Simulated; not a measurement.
Program: an electronic-structure code.

Input:

```yaml
accuracy: low
crystal:
  lattice:
    - [5.52019, 0.0, 0.0]
    - [0.0, 7.806728, 0.0]
    - [0.0, 0.0, 23.900238]
  atoms:
    - { symbol: Sr, position: [0.5, 0.25, 0.0418406] }
    - { symbol: Ti, position: [0.0, 0.0, 0.0418406] }
    - { symbol: O, position: [0.0, 0.25, 0.0418406] }
    - { symbol: O, position: [0.25, 0.0, 0.0995826] }
    - { symbol: O, position: [0.75, 0.0, 0.0995826] }
    - { symbol: Sr, position: [1.0, 0.25, 0.1573246] }
    - { symbol: Ti, position: [0.5, 0.0, 0.1573246] }
    - { symbol: O, position: [0.5, 0.25, 0.1573246] }
    - { symbol: O, position: [0.75, 0.0, 0.2150666] }
    - { symbol: O, position: [0.25, 0.0, 0.2150666] }
    - { symbol: Sr, position: [0.5, 0.25, 0.2728086] }
    - { symbol: Ti, position: [1.0, 0.0, 0.2728086] }
    - { symbol: O, position: [1.0, 0.25, 0.2728086] }
    - { symbol: O, position: [0.25, 0.0, 0.3305506] }
    - { symbol: O, position: [0.75, 0.0, 0.3305506] }
    - { symbol: Sr, position: [0.5, 0.75, 0.0418406] }
    - { symbol: Ti, position: [0.0, 0.5, 0.0418406] }
    - { symbol: O, position: [0.0, 0.75, 0.0418406] }
    - { symbol: O, position: [0.25, 0.5, 0.0995826] }
    - { symbol: O, position: [0.75, 0.5, 0.0995826] }
    - { symbol: Sr, position: [1.0, 0.75, 0.1573246] }
    - { symbol: Ti, position: [0.5, 0.5, 0.1573246] }
    - { symbol: O, position: [0.5, 0.75, 0.1573246] }
    - { symbol: O, position: [0.75, 0.5, 0.2150666] }
    - { symbol: O, position: [0.25, 0.5, 0.2150666] }
    - { symbol: Sr, position: [0.5, 0.75, 0.2728086] }
    - { symbol: Ti, position: [1.0, 0.5, 0.2728086] }
    - { symbol: O, position: [1.0, 0.75, 0.2728086] }
    - { symbol: O, position: [0.25, 0.5, 0.3305506] }
    - { symbol: O, position: [0.75, 0.5, 0.3305506] }
    - { symbol: Ti, position: [0.9128314, 0.3328879, 0.5564598] }
    - { symbol: Cl, position: [0.6766737, 0.1308424, 0.5262254] }
    - { symbol: Cl, position: [1.2780386, 0.2893042, 0.5262254] }
    - { symbol: Cl, position: [0.7835315, 0.5783027, 0.5262254] }
    - { symbol: Cl, position: [0.9128314, 0.3328879, 0.6472539] }
basis:
  ecutwfc: 420.0
kpoints:
  mp_grid: { grid: [2, 2, 1] }
hamiltonian:
  xc: pbe
  pseudopotentials: { kind: paw, paw: { folder: soft_1 } }
scf:
  occupations: { method: fermi_dirac, width: 0.02 }
  lower_state_search: "off"
  max_iter: 89
md:
  timestep: 1000.0
  n_steps: 25
  ensemble: nve
  initial_velocities: zero
  seed: 908599
  initial_site_velocities:
    - { site: 30, velocity: [0.015428, 0.0, -0.042389] }
    - { site: 31, velocity: [0.015428, 0.0, -0.042389] }
    - { site: 32, velocity: [0.015428, 0.0, -0.042389] }
    - { site: 33, velocity: [0.015428, 0.0, -0.042389] }
    - { site: 34, velocity: [0.015428, 0.0, -0.042389] }
  constraints: [{ sites: [0, 1, 2, 3, 4, 15, 16, 17, 18, 19] }]
```

Command:

```bash
$ dft run input.yaml --threads 4 --pin off --max-ram 10240MiB --backend cpu --events-out ev --progress --plain --runs-dir out
```

Question: Is this a sound run?

Answer: The time step is many times too long. The program accepted the input, but its numbers aren't properties of this system. The calculation hadn't finished when its time ran out.

```
md step     0: t =     0.00 fs  T =  6189.1 K  F+E_penalty+E_count = -53331.67059431 eV  E_kin = 20.000138 eV  conserved = -53311.67045635 eV  (37 SCF iters)
md step     1: t =  1000.00 fs  T = 7552831342170.7 K  F+E_penalty+E_count = -50682.44439344 eV  E_kin = 24406974280.597412 eV  conserved = 24406923598.15301895 eV  (40 SCF iters)
```

The PBE dynamics run behind this (35 atoms in its input) was stopped at its time limit after 4.2 min of wall time on 4 threads of Arm Neoverse V1, with a peak memory of 3.2 GiB. The host was shared with other jobs. The program was a development build.
